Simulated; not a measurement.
# As2− (doublet): one geometry, many settings

What do other methods and options give for As2− (doublet) at this geometry, and how long do they take?

Program: an electronic-structure code, Gaussian basis. Level of theory: the settings change from run to run. These are calculated values, not measurements.

17 further runs of the same task are left out: 6 that didn't finish, 11 set aside as unsound or not needed.

**1. What is computed**

The geometry is a PBE0/def2-TZVPD stationary point (not a proven minimum). No spin-orbit coupling is included. The filled d shell of As may be among the frozen orbitals whatever the setting's name suggests; the logs give the count.

2 atoms, charge -1, spin multiplicity 2.

Atoms are counted from 1 here; the program's logs count them from 0.

Bond lengths: As1–As2 2.176 Å.

**2. CCSD on ROHF/STO-3G**

Input file in.yaml:

```yaml
crystal:
  periodic: [false, false, false]
  atoms:
    - {symbol: As, position_ang: [0.000000, 0.000000, 0.000000]}
    - {symbol: As, position_ang: [0.000000, 0.000000, 2.176400]}
basis:
  gaussian: {orbitals: STO-3G, point_charges: [{charge: 0.50, position_ang: [3.986, -0.929, -0.858]}]}
total_charge: -1
magnetization: {spin_polarized: false, initial_magnetization: 1}
correlation: {method: ccsd, electrons: valence}
scf: {omitted_lower_state_checks: [cluster_reference]}
```

Started as:

```console
dft run in.yaml --threads 1 --pin off --events-out ev --progress --plain --max-ram 2393MiB
```

The log of the run, cut to the lines that bear on the results:

```text
Functional definition: HF
  name "HF"
  cite "Fock, Z. Phys. 61, 126 (1930) doi:10.1007/BF01340294"
  parent pbe
[...]
350 factors; integrals over basis functions are off by at most 1.0e-5 eV
[...]
mean field -120231.83399769 eV, -4418.4384033510 hartree, gradient 1.6e-7 eV, S^2 0.750000; 7 other end points of the search recorded, 0 dependent functions left out
18 core orbitals not correlated: weight in the atoms' cores, before any rotation towards them, 1.000 or more for the frozen orbitals, at most 0.000 for the correlated occupied ones
reference -120231.83399769 eV, -4418.4384033510 hartree; 16, 15 occupied and 2, 3 virtual orbitals, 350 factors
second order -2.12010085 eV of doubles, -0.00740694 eV of singles
cycle   1  -2.21136591 eV  change   -8.4e-2 eV  update   8.0e-2
[...]
cycle  11  -2.42186494 eV  change    7.8e-6 eV  update   2.6e-5
Total energy: -120234.25586263 eV, -4418.5274052461 hartree
Checks for a lower state left out: cluster_reference
```

Wall time 2.5 s (1 thread of Arm Neoverse V1, shared host).

From the report: correlation -2.4219 eV; T1 0.024; largest double amplitude 0.24.

**3. BCCD(T)/def2-SVPD**

Input file in.yaml:

```yaml
crystal:
  periodic: [false, false, false]
  atoms:
    - {symbol: As, position_ang: [0.000000, 0.000000, 0.000000]}
    - {symbol: As, position_ang: [0.000000, 0.000000, 2.176400]}
basis:
  gaussian: {orbitals: def2-SVPD}
total_charge: -1
magnetization: {spin_polarized: true, initial_magnetization: 1}
hamiltonian: {xc: {name: PBE}}
correlation: {method: bccd_t, electrons: outside_noble_gas}
scf: {omitted_lower_state_checks: [cluster_reference]}
```

The command is unchanged.

The log of the run, cut to the lines that bear on the results:

```text
Functional definition: PBE
  name "PBE"
  cite "Perdew, Burke & Ernzerhof, Phys. Rev. Lett. 77, 3865 (1996) doi:10.1103/PhysRevLett.77.3865"
  parent pbe
[...]
720 factors; integrals over basis functions are off by at most 6.2e-4 eV
[...]
mean field -121650.30107260 eV, -4470.5661068826 hartree, gradient 4.6e-7 eV, S^2 0.751889; 4 other end points of the search recorded, 0 dependent functions left out
28 core orbitals not correlated: weight in the atoms' cores, before any rotation towards them, 0.999 or more for the frozen orbitals, at most 0.000 for the correlated occupied ones
reference -121575.82909021 eV, -4467.8293120087 hartree; 6, 5 occupied and 42, 43 virtual orbitals, 720 factors
second order -6.27857449 eV of doubles, -0.26709821 eV of singles
cycle   1  -6.36009904 eV  change    1.8e-1 eV  update   9.4e-2
[...]
cycle  10  -6.64905613 eV  change   -4.8e-8 eV  update   4.3e-6
perturbative correction -0.39498662 eV, -0.0145154905 hartree
Total energy: -121582.87313297 eV, -4468.0881758052 hartree
Checks for a lower state left out: cluster_reference
```

Wall time 6.5 s (1 thread of Arm Neoverse V1, shared host).

From the report: ⟨S²⟩ of the determinant 0.752 (pure doublet: 0.75); correlation -7.0440 eV; largest double amplitude 0.14.

**4. BCCD(T)/cc-pVDZ**

Input file in.yaml:

```yaml
crystal:
  periodic: [false, false, false]
  atoms:
    - {symbol: As, position_ang: [0.000000, 0.000000, 0.000000]}
    - {symbol: As, position_ang: [0.000000, 0.000000, 2.176400]}
basis:
  gaussian: {orbitals: cc-pVDZ}
total_charge: -1
magnetization: {spin_polarized: false, initial_magnetization: 1}
hamiltonian: {xc: {name: PBE0}}
correlation: {method: bccd_t, electrons: outside_noble_gas}
output: {forces: true}
```

The command is unchanged.

The log of the run, cut to the lines that bear on the results:

```text
Functional definition: PBE0
  name "PBE0"
  cite "Adamo & Barone, J. Chem. Phys. 110, 6158 (1999) doi:10.1063/1.478522"
  cite "Perdew, Burke & Ernzerhof, Phys. Rev. Lett. 77, 3865 (1996) doi:10.1103/PhysRevLett.77.3865"
  parent pbe
[...]
658 factors; integrals over basis functions are off by at most 8.2e-4 eV
[...]
mean field -121666.94347011 eV, -4471.1777037101 hartree, gradient 1.1e-6 eV, S^2 0.750000; 2 other end points of the search recorded, 0 dependent functions left out
[...]
unrestricted determinant -121590.27031156 eV, -4468.3600171044 hartree, S^2 1.2819
28 core orbitals not correlated: weight in the atoms' cores, before any rotation towards them, 0.999 or more for the frozen orbitals, at most 0.000 for the correlated occupied ones
reference -121589.56247267 eV, -4468.3340045052 hartree; 6, 5 occupied and 20, 21 virtual orbitals, 658 factors
second order -5.76120522 eV of doubles, -0.19167716 eV of singles
cycle   1  -5.89846809 eV  change    5.0e-2 eV  update   8.3e-2
[...]
cycle  11  -6.14451569 eV  change    9.7e-8 eV  update   9.4e-7
perturbative correction -0.31534018 eV, -0.0115885377 hartree
[...]
Total energy: -121596.02232854 eV, -4468.5713998298 hartree
Atom 0 at     0.000000     0.000000     0.000000 Å, force    -0.000000     0.000000    -1.284780 eV/Å
Atom 1 at     0.000000     0.000000     2.176400 Å, force     0.000000     0.000000     1.284780 eV/Å
Dipole moment:     0.000000    -0.000000    -0.000000 e Å
```

Run time: 9.5 s. Hardware: 1 thread of Arm Neoverse V1, shared host.

From the report: correlation -6.4599 eV; largest double amplitude 0.16.

**5. BCCD(T) on ROHF/6-31G**

Input file in.yaml:

```yaml
crystal:
  periodic: [false, false, false]
  atoms:
    - {symbol: As, position_ang: [0.000000, 0.000000, 0.000000]}
    - {symbol: As, position_ang: [0.000000, 0.000000, 2.176400]}
basis:
  gaussian: {orbitals: 6-31G, point_charges: [{charge: -0.50, position_ang: [4.884, -0.861, 0.877]}]}
total_charge: -1
magnetization: {spin_polarized: false, initial_magnetization: 1}
correlation: {method: bccd_t, electrons: outside_noble_gas}
scf: {lower_state_search: full}
```

Same command.

The log of the run, cut to the lines that bear on the results:

```text
Functional definition: HF
  name "HF"
  cite "Fock, Z. Phys. 61, 126 (1930) doi:10.1007/BF01340294"
  parent pbe
[...]
504 factors; integrals over basis functions are off by at most 5.2e-4 eV
[...]
mean field -121571.39426972 eV, -4467.6663353614 hartree, gradient 2.8e-6 eV, S^2 0.750000; 20 other end points of the search recorded, 0 dependent functions left out
[...]
determinant -121571.39426972 eV, -4467.6663353614 hartree, with singles and doubles -121574.72013896 eV, -4467.7885588016 hartree
determinant -121571.33132745 eV, -4467.6640222759 hartree, with singles and doubles -121574.65031479 eV, -4467.7859928108 hartree
determinant -121568.80538611 eV, -4467.5711956437 hartree, with singles and doubles -121571.36113918 eV, -4467.6651178367 hartree
determinant -121568.59552774 eV, -4467.5634834910 hartree, with singles and doubles -121571.14715919 eV, -4467.6572542171 hartree
[...]
determinant -121567.93798508 eV, -4467.5393192436 hartree, with singles and doubles -121571.76031858 eV, -4467.6797874091 hartree
determinant -121571.39426972 eV, -4467.6663353614 hartree, with singles and doubles -121574.74375990 eV, -4467.7894268551 hartree
determinant -121571.33132745 eV, -4467.6640222759 hartree, with singles and doubles -121574.67384510 eV, -4467.7868575337 hartree
unrestricted determinant -121571.65995599 eV, -4467.6760991520 hartree, S^2 1.2607
28 core orbitals not correlated: weight in the atoms' cores, before any rotation towards them, 0.999 or more for the frozen orbitals, at most 0.001 for the correlated occupied ones
reference -121571.39426972 eV, -4467.6663353614 hartree; 6, 5 occupied and 24, 25 virtual orbitals, 504 factors
second order -3.11924290 eV of doubles, -0.02345727 eV of singles
cycle   1  -3.34338271 eV  change    6.1e-3 eV  update   2.5e-3
[...]
cycle   7  -3.34442114 eV  change   -7.9e-6 eV  update   8.1e-6
perturbative correction -0.11554608 eV, -0.0042462400 hartree
Total energy: -121574.85423693 eV, -4467.7934868114 hartree
```

Run time: 30 s. Hardware: 1 thread of Arm Neoverse V1, shared host.

From the report: correlation -3.4600 eV; largest double amplitude 0.18.

**6. BCCD on ROHF/STO-3G**

Input file in.yaml:

```yaml
crystal:
  periodic: [false, false, false]
  atoms:
    - {symbol: As, position_ang: [0.000000, 0.000000, 0.000000]}
    - {symbol: As, position_ang: [0.000000, 0.000000, 2.176400]}
basis:
  gaussian: {orbitals: STO-3G}
total_charge: -1
magnetization: {spin_polarized: false, initial_magnetization: 1}
correlation: {method: bccd, electrons: outside_noble_gas}
output: {forces: true}
```

Same command.

The log of the run, cut to the lines that bear on the results:

```text
Functional definition: HF
  name "HF"
  cite "Fock, Z. Phys. 61, 126 (1930) doi:10.1007/BF01340294"
  parent pbe
[...]
350 factors; integrals over basis functions are off by at most 1.0e-5 eV
[...]
mean field -120230.23485985 eV, -4418.3796361193 hartree, gradient 2.4e-6 eV, S^2 0.750000; 8 other end points of the search recorded, 0 dependent functions left out
[...]
determinant -120230.23485985 eV, -4418.3796361193 hartree, with singles and doubles -120232.64857593 eV, -4418.4683385492 hartree
determinant -120230.23396881 eV, -4418.3796033742 hartree, with singles and doubles -120232.64776069 eV, -4418.4683085896 hartree
determinant -120227.40357996 eV, -4418.2755885025 hartree, with singles and doubles -120228.42357845 eV, -4418.3130727556 hartree
determinant -120230.23485985 eV, -4418.3796361193 hartree, with singles and doubles -120232.64854853 eV, -4418.4683375424 hartree
[...]
determinant -120230.20960573 eV, -4418.3787080474 hartree, with singles and doubles -120232.65139421 eV, -4418.4684421192 hartree
unrestricted determinant -120230.83321055 eV, -4418.4016251018 hartree, S^2 1.3937
28 core orbitals not correlated: weight in the atoms' cores, before any rotation towards them, 0.992 or more for the frozen orbitals, at most 0.011 for the correlated occupied ones
reference -120230.23396881 eV, -4418.3796033742 hartree; 6, 5 occupied and 2, 3 virtual orbitals, 350 factors
second order -2.24752448 eV of doubles, -0.00534980 eV of singles
cycle   1  -2.41279744 eV  change    1.1e-3 eV  update   6.8e-4
[...]
cycle   7  -2.41290733 eV  change   -1.3e-6 eV  update   6.7e-7
[...]
Total energy: -120232.64687615 eV, -4418.4682760832 hartree
Atom 0 at     0.000000     0.000000     0.000000 Å, force    -0.000000     0.000000     0.992012 eV/Å
Atom 1 at     0.000000     0.000000     2.176400 Å, force    -0.000000     0.000000    -0.992012 eV/Å
Dipole moment:    -0.000000    -0.000000    -0.000000 e Å
```

Run time: 4.5 s. Hardware: 1 thread of Arm Neoverse V1, shared host.

From the report: correlation -2.4129 eV; largest double amplitude 0.24.

**7. CISD/cc-pVTZ**

Input file in.yaml:

```yaml
crystal:
  periodic: [false, false, false]
  atoms:
    - {symbol: As, position_ang: [0.000000, 0.000000, 0.000000]}
    - {symbol: As, position_ang: [0.000000, 0.000000, 2.176400]}
basis:
  gaussian: {orbitals: cc-pVTZ, fitting: {mean_field: def2-universal-jkfit}}
total_charge: -1
magnetization: {spin_polarized: false, initial_magnetization: 1}
correlation: {active_space: {ras: {orbitals: [5, 1, 52], electrons: 11, max_holes: 2, max_particles: 2}, fixed_orbitals: true}}
scf: {lower_state_search: off}
output: {forces: true}
```

Same command.

The log of the run, cut to the lines that bear on the results:

```text
Functional definition: HF
  name "HF"
  cite "Fock, Z. Phys. 61, 126 (1930) doi:10.1007/BF01340294"
  parent pbe
[...]
532 factors; integrals over basis functions are off by at most 2.4e-1 eV
[...]
mean field -121594.14913005 eV, -4468.5025610547 hartree, gradient 1.3e-6 eV, S^2 0.750000; 0 other end points of the search recorded, 0 dependent functions left out
reference -121594.14913005 eV, -4468.5025610547 hartree; 34, 33 occupied and 52, 53 virtual orbitals, 532 factors
state -121600.92724494 eV, -4468.7516521826 hartree
[...]
Total energy: -121600.92724494 eV, -4468.7516521826 hartree
Atom 0 at     0.000000     0.000000     0.000000 Å, force    -0.000000    -0.000000    -0.302081 eV/Å
Atom 1 at     0.000000     0.000000     2.176400 Å, force     0.000000     0.000000     0.302081 eV/Å
Dipole moment:     0.000000     0.000000    -0.000000 e Å
Checks for a lower state left out: starts, cluster_reference, orbital_swaps, neighbouring_geometries, increment
```

It took 18 s on 1 thread of Arm Neoverse V1, shared host; peak memory 0.46 GiB.

From the report: 23,059 determinants.

**8. BCCD on UHF/STO-3G**

Input file in.yaml:

```yaml
crystal:
  periodic: [false, false, false]
  atoms:
    - {symbol: As, position_ang: [0.000000, 0.000000, 0.000000]}
    - {symbol: As, position_ang: [0.000000, 0.000000, 2.176400]}
basis:
  gaussian: {orbitals: STO-3G}
total_charge: -1
magnetization: {spin_polarized: true, initial_magnetization: 1}
correlation: {method: bccd, electrons: all}
scf: {lower_state_search: off}
```

Same command.

The log of the run, cut to the lines that bear on the results:

```text
Functional definition: HF
  name "HF"
  cite "Fock, Z. Phys. 61, 126 (1930) doi:10.1007/BF01340294"
  parent pbe
[...]
350 factors; integrals over basis functions are off by at most 1.0e-5 eV
[...]
mean field -120230.24276921 eV, -4418.3799267829 hartree, gradient 1.1e-6 eV, S^2 0.751101; 0 other end points of the search recorded, 0 dependent functions left out
reference -120230.24276921 eV, -4418.3799267829 hartree; 34, 33 occupied and 2, 3 virtual orbitals, 350 factors
second order -2.29061835 eV of doubles, -0.00000000 eV of singles
cycle   1  -2.31934453 eV  change   -2.9e-2 eV  update   4.8e-2
[...]
cycle   8  -2.43094328 eV  change   -1.9e-5 eV  update   4.2e-5
Total energy: -120232.67371248 eV, -4418.4692623005 hartree
Checks for a lower state left out: stability, starts, cluster_reference, orbital_swaps, neighbouring_geometries, increment
```

Wall time 1.9 s (1 thread of Arm Neoverse V1, shared host).

From the report: ⟨S²⟩ of the determinant 0.751 (pure doublet: 0.75); correlation -2.4309 eV; largest double amplitude 0.24.

**9. CCSDTQ on UHF/STO-3G**

Changes to in.yaml since step 8:

```diff
@@ -9,3 +9,3 @@
 magnetization: {spin_polarized: true, initial_magnetization: 1}
-correlation: {method: bccd, electrons: all}
-scf: {lower_state_search: off}
+correlation: {method: ccsdtq, electrons: outside_noble_gas}
+scf: {lower_state_search: full}
```

Launched as before.

The log of the run, cut to the lines that bear on the results:

```text
Functional definition: HF
  name "HF"
  cite "Fock, Z. Phys. 61, 126 (1930) doi:10.1007/BF01340294"
  parent pbe
[...]
427 factors; integrals over basis functions are off by at most 3.5e-8 eV
[...]
mean field -120230.83328922 eV, -4418.4016279929 hartree, gradient 1.1e-6 eV, S^2 1.393691; 20 other end points of the search recorded, 0 dependent functions left out
determinant -120230.83328922 eV, -4418.4016279929 hartree, with singles and doubles -120232.63644790 eV, -4418.4678928523 hartree
determinant -120229.09621753 eV, -4418.3377917860 hartree, with singles and doubles -120230.24523769 eV, -4418.3800174978 hartree
determinant -120227.40832461 eV, -4418.2757628652 hartree, with singles and doubles -120228.41626797 eV, -4418.3128041002 hartree
determinant -120227.37412953 eV, -4418.2745062190 hartree, with singles and doubles -120228.81484808 eV, -4418.3274516493 hartree
[...]
determinant -120230.83328922 eV, -4418.4016279929 hartree, with singles and doubles -120232.66034811 eV, -4418.4687711687 hartree
determinant -120230.24286210 eV, -4418.3799301964 hartree, with singles and doubles -120232.64825965 eV, -4418.4683269262 hartree
determinant -120230.24284606 eV, -4418.3799296069 hartree, with singles and doubles -120232.64805736 eV, -4418.4683194921 hartree
determinant -120230.24284606 eV, -4418.3799296069 hartree, with singles and doubles -120232.64812741 eV, -4418.4683220665 hartree
28 core orbitals not correlated: weight in the atoms' cores, before any rotation towards them, 0.992 or more for the frozen orbitals, at most 0.011 for the correlated occupied ones
reference -120230.24284606 eV, -4418.3799296069 hartree; 6, 5 occupied and 2, 3 virtual orbitals, 427 factors
second order -2.24529113 eV of doubles, -0.00000000 eV of singles
cycle   1  -2.29468117 eV  change   -4.9e-2 eV  update   5.5e-2
[...]
cycle  12  -2.48390281 eV  change   -1.8e-7 eV  update   1.4e-6
Total energy: -120232.72674887 eV, -4418.4712113516 hartree
```

Wall time 25 s (1 thread of Arm Neoverse V1, shared host).

From the report: ⟨S²⟩ of the determinant 0.751 (pure doublet: 0.75); correlation -2.4839 eV; T1 0.004; largest double amplitude 0.24.

**10. CCSD on ROHF/aug-cc-pVDZ**

Input file in.yaml:

```yaml
crystal:
  periodic: [false, false, false]
  atoms:
    - {symbol: As, position_ang: [0.000000, 0.000000, 0.000000]}
    - {symbol: As, position_ang: [0.000000, 0.000000, 2.176400]}
basis:
  gaussian: {orbitals: aug-cc-pVDZ}
total_charge: -1
magnetization: {spin_polarized: false, initial_magnetization: 1}
correlation: {method: ccsd, electrons: outside_noble_gas}
```

Launched as before.

The log of the run, cut to the lines that bear on the results:

```text
Functional definition: HF
  name "HF"
  cite "Fock, Z. Phys. 61, 126 (1930) doi:10.1007/BF01340294"
  parent pbe
[...]
852 factors; integrals over basis functions are off by at most 6.3e-4 eV
[...]
mean field -121590.48827585 eV, -4468.3680271443 hartree, gradient 7.6e-7 eV, S^2 0.750000; 11 other end points of the search recorded, 0 dependent functions left out
[...]
determinant -121590.48827585 eV, -4468.3680271443 hartree, with singles and doubles -121596.90580898 eV, -4468.6038671370 hartree
determinant -121588.54313510 eV, -4468.2965445404 hartree, with singles and doubles -121595.21071795 eV, -4468.5415736905 hartree
determinant -121587.93087426 eV, -4468.2740443694 hartree, with singles and doubles -121593.76881007 eV, -4468.4885845532 hartree
determinant -121587.57600063 eV, -4468.2610030042 hartree, with singles and doubles -121594.37376243 eV, -4468.5108161427 hartree
determinant -121587.33379749 eV, -4468.2521022030 hartree, with singles and doubles -121594.01322909 eV, -4468.4975667867 hartree
determinant -121587.26549033 eV, -4468.2495919611 hartree, with singles and doubles -121594.04506268 eV, -4468.4987366495 hartree
determinant -121587.07674938 eV, -4468.2426558589 hartree, with singles and doubles -121593.42855643 eV, -4468.4760804626 hartree
unrestricted determinant -121590.81846204 eV, -4468.3801612630 hartree, S^2 1.2738
28 core orbitals not correlated: weight in the atoms' cores, before any rotation towards them, 1.000 or more for the frozen orbitals, at most 0.000 for the correlated occupied ones
reference -121590.48827585 eV, -4468.3680271443 hartree; 6, 5 occupied and 38, 39 virtual orbitals, 852 factors
second order -6.00554335 eV of doubles, -0.07301437 eV of singles
cycle   1  -6.41738889 eV  change    1.4e-4 eV  update   4.6e-4
[...]
cycle   6  -6.41740827 eV  change   -4.7e-6 eV  update   2.7e-6
Total energy: -121596.90568412 eV, -4468.6038625485 hartree
```

Run time: 35 s. Hardware: 1 thread of Arm Neoverse V1, shared host.

From the report: correlation -6.4174 eV; T1 0.018; largest double amplitude 0.10.

**11. All runs side by side**

| level | correlated | functions | energy (eV) | time |
| --- | --- | --- | --- | --- |
| CCSD on ROHF/STO-3G (beside a point charge) | valence | 36 | -120234.2559 | 2.5 s |
| BCCD(T)/def2-SVPD (on PBE orbitals) | outside noble gas | 76 | -121582.8731 | 6.5 s |
| BCCD(T)/cc-pVDZ (on PBE0 orbitals) | outside noble gas | 54 | -121596.0223 | 9.5 s |
| BCCD(T) on ROHF/6-31G (beside a point charge) | outside noble gas | 58 | -121574.8542 | 30 s |
| BCCD on ROHF/STO-3G | outside noble gas | 36 | -120232.6469 | 4.5 s |
| CISD/cc-pVTZ | outside noble gas | 86 | -121600.9272 | 18 s |
| BCCD on UHF/STO-3G | all | 36 | -120232.6737 | 1.9 s |
| CCSDTQ on UHF/STO-3G | outside noble gas | 36 | -120232.7267 | 25 s |
| CCSD on ROHF/aug-cc-pVDZ | outside noble gas | 72 | -121596.9057 | 35 s |

**12. Results**

| quantity | value |
| --- | --- |
| runs | 9 |
| quickest | BCCD on UHF/STO-3G, 1.9 s |
| slowest | CCSD on ROHF/aug-cc-pVDZ, 35 s |

What this shows: Total energies in different bases, with other cores or another treatment of relativity can't be set against each other. CCSD on ROHF/aug-cc-pVDZ took 18 times as long as BCCD on UHF/STO-3G; the jobs differ in more than the method.
